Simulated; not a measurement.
**LaSb2Au (P4/nmm): relaxation of the ions, by script**

Where do the atoms of LaSb2Au (P4/nmm) settle in the given cell? Aim: a relaxation of the ions, for LaSb2Au (P4/nmm), run from a script.

All numbers are computed with an electronic-structure code through its Python package. Level of theory: DFT PBEsol+D4, plane waves, PAW.

### Step 1. The system

Symmetry: P4/nmm, No. 129, tetragonal system. The conventional cell has a = 4.436 Å, b = 4.436 Å, c = 10.432 Å, α = 90.00°, β = 90.00°, γ = 90.00°. La (site symmetry 4mm) has 8 Sb at 3.24 to 3.45 Å and 4 Au at 3.40 Å in its first shell of neighbours. Around Sb (site symmetry 4mm) lie 4 Au at 2.84 Å and 4 La at 3.24 Å. Sb (site symmetry -4m2) is surrounded by 4 Sb at 3.14 Å and 4 La at 3.45 Å. Au (site symmetry -4m2) is surrounded by 4 Sb at 2.84 Å and 4 Au at 3.14 Å.

Input file lasb2au.xyz:

```xyz
8
Lattice="4.436 0.0 0.0 0.0 4.436 0.0 0.0 0.0 10.432" Properties=species:S:1:pos:R:3 pbc="T T T"
La    2.21800000    0.00000000    7.85686080
La    0.00000000    2.21800000    2.57513920
Sb    2.21800000    0.00000000    1.76718080
Sb    0.00000000    2.21800000    8.66481920
Sb    0.00000000    0.00000000    5.21600000
Sb    2.21800000    2.21800000    5.21600000
Au    0.00000000    0.00000000    0.00000000
Au    2.21800000    2.21800000    0.00000000
```

### Step 2. The code

relax_lasb2au.py reads:

```python
"""Relax the ions of LaSb2Au at fixed cell."""

import dft
from ase import Atoms
from ase.data import atomic_numbers
from ase.io import write
import matplotlib.pyplot as plt
import numpy as np
import spglib


def main() -> None:
    xtal = dft.Crystal.from_extxyz("lasb2au.xyz")

    calc = (
        xtal.calculation()
        .functional("PBEsol", dispersion="D4")
        .pseudopotentials("paw")
        .basis(470)
        .kpoints(6, 6, 3, center="monkhorst-pack")
        .occupations(dft.OccupationsMethod.FERMI_DIRAC, width=0.2)
        .scf(extra_bands=16)
        .relax()
        .density()
    )
    steps = []


    def follow(event):
        if event["event"] != "relax_step":
            return
        row = event["data"]
        steps.append(row)
        print(f"step {row['step']:3d}  E = {row['lagrangian_ev']:.5f} eV  largest force component = {row['allowed_force_max_ev_ang']:.4f} eV/A")


    done = calc.session().plan(threads=1).execute(on_event=follow)
    report = done.report

    first, last = steps[0], steps[-1]
    symbols = [site.symbol for site in done.lattice.sites]
    print(f"energy gained {first['lagrangian_ev'] - last['lagrangian_ev']:.4f} eV in {len(steps) - 1} steps")

    relaxed = Atoms(symbols, positions=[site.position_ang for site in done.lattice.sites], cell=done.lattice.cell_ang, pbc=True)
    write("relaxed.extxyz", relaxed, format="extxyz")

    fractions = [site.position_frac for site in done.lattice.sites]
    numbers = [atomic_numbers[s] for s in symbols]
    for tolerance in (1e-3, 1e-2, 1e-1):
        print(f"space group at {tolerance} A:", spglib.get_spacegroup((done.lattice.cell_ang, fractions, numbers), symprec=tolerance))

    moved = np.linalg.norm(np.array(last["positions_ang"]) - np.array(first["positions_ang"]), axis=1)
    print("displacement by atom (A):", " ".join(f"{s}:{d:.3f}" for s, d in zip(symbols, moved)))

    fig, (top, bottom) = plt.subplots(2, 1, sharex=True, figsize=(4.5, 4))
    top.plot([s["lagrangian_ev"] - last["lagrangian_ev"] for s in steps], "o-")
    top.set_ylabel("E - E(final) (eV)")
    bottom.semilogy([max(s["allowed_force_max_ev_ang"], 1e-6) for s in steps], "s-")
    bottom.set(xlabel="step", ylabel="largest force (eV/A)")
    fig.tight_layout()
    fig.savefig("relax.png", dpi=100)

    energy = report["free_energy_ev"]
    print("F of the LaSb2Au cell: {:.6f} eV = {:.6f} Ry = {:.6f} Ha".format(energy, energy / 13.605693, energy / 27.211386))
    print("Fermi level {:.4f} eV, {} k-points, {} symmetry operations".format(report["fermi_energy_ev"], report["n_kpoints"], report["n_symmetry_ops"]))

    rho = done.density()
    total = sum(ch.density_e_per_ang3 for ch in rho.channels[:2]) if len(rho.channels) < 3 else rho.channels[0].density_e_per_ang3
    print("grid", rho.dims, "electrons", round(float(total.mean() * rho.cell_volume_ang3), 4))
    print(f"density range {total.min():.4f} to {total.max():.4f} e/A^3")
    print(np.array2string(total[:: max(rho.dims[0] // 8, 1), :: max(rho.dims[1] // 8, 1), 0], precision=3, suppress_small=True))


if __name__ == "__main__":
    main()
```

### Step 3. The run

Started as:

```console
$ python relax_lasb2au.py
```

Log:

```text
step   1  E = -63978.12973 eV  largest force component = 0.3498 eV/A
step   2  E = -63978.13818 eV  largest force component = 0.2400 eV/A
step   3  E = -63978.15369 eV  largest force component = 0.0141 eV/A
step   4  E = -63978.15375 eV  largest force component = 0.0015 eV/A
energy gained 0.0240 eV in 3 steps
space group at 0.001 A: P4/nmm (129)
space group at 0.01 A: P4/nmm (129)
space group at 0.1 A: P4/nmm (129)
displacement by atom (A): La:0.061 La:0.061 Sb:0.020 Sb:0.020 Sb:0.000 Sb:0.000 Au:0.000 Au:0.000
F of the LaSb2Au cell: -63978.153747 eV = -4702.307611 Ry = -2351.153806 Ha
Fermi level 13.3192 eV, 12 k-points, 16 symmetry operations
grid (32, 32, 75) electrons 120.0
density range 0.0341 to 23.0760 e/A^3
[[15.011  6.364  0.514  0.132  0.098  0.132  0.514  6.364]
 [ 6.364  2.603  0.323  0.143  0.132  0.143  0.323  2.603]
 [ 0.514  0.323  0.198  0.323  0.514  0.323  0.198  0.323]
 [ 0.132  0.143  0.323  2.603  6.364  2.603  0.323  0.143]
 [ 0.098  0.132  0.514  6.364 15.011  6.364  0.514  0.132]
 [ 0.132  0.143  0.323  2.603  6.364  2.603  0.323  0.143]
 [ 0.514  0.323  0.198  0.323  0.514  0.323  0.198  0.323]
 [ 6.364  2.603  0.323  0.143  0.132  0.143  0.323  2.603]]
```

Wall time 13 s (1 thread of AMD EPYC 9R45 (Zen 5), shared host); peak memory 0.77 GiB.

It wrote relaxed.extxyz:

```xyz
8
Lattice="4.436 0.0 0.0 0.0 4.436 0.0 0.0 0.0 10.432" Properties=species:S:1:pos:R:3 pbc="T T T"
La       2.21800000      -0.00000000       7.79584394
La      -0.00000000       2.21800000       2.63615606
Sb       2.21800000       0.00000000       1.78744617
Sb       0.00000000       2.21800000       8.64455383
Sb       0.00000000       0.00000000       5.21600000
Sb       2.21800000       2.21800000       5.21600000
Au      -0.00000000       0.00000000      -0.00000000
Au       2.21800000       2.21800000      -0.00000000
```

### Step 4. The run's own record

From the engine's report, whether the script printed it or not:

```tsv
item	value
SCF cycles in all	25
k-points solved	12
plane waves	4733
bands	76
valence electrons	120
free energy (eV)	-63978.15375
Fermi level (eV)	13.319
lowest empty less highest filled level on the mesh, by band count (eV)	-0.517
```

### Step 5. Path of the relaxation

Relaxation path:

| step | E - E(step 1) (eV/cell) | largest force component (eV/Å) |
| --- | --- | --- |
| 1 | 0.0000 | 0.3498 |
| 2 | -0.0084 | 0.2400 |
| 3 | -0.0240 | 0.0141 |
| 4 | -0.0240 | 0.0015 |

Step 1 is the start.

### Step 6. Summary of results

| quantity | value |
| --- | --- |
| free energy | -63978.1537 eV (-7997.2692 eV/atom) |
| moves of the relaxation | 3 |
| energy gained | 3.0 meV/atom |
| last largest force component | 0.0015 eV/Å |

What this shows: The relaxation took 3 moves; the largest shift is 0.061 Å. For a metal this k-point mesh is coarse: on a finer one energies can move by several to tens of meV an atom and pressures by half a GPa or more, differences at one mesh by less. An absolute Fermi energy rests on an arbitrary zero of the periodic potential and has no direct meaning. Energies along a relaxation are free energies. A last row that repeats the one before re-solves the same geometry more tightly. A Fermi-Dirac width this large means warm electrons, whose thermal share enters the free energy. Spin-orbit coupling, which matters for elements this heavy, is left out. Grid values close to the nuclei reflect the PAW or pseudopotential construction, not the all-electron fields.
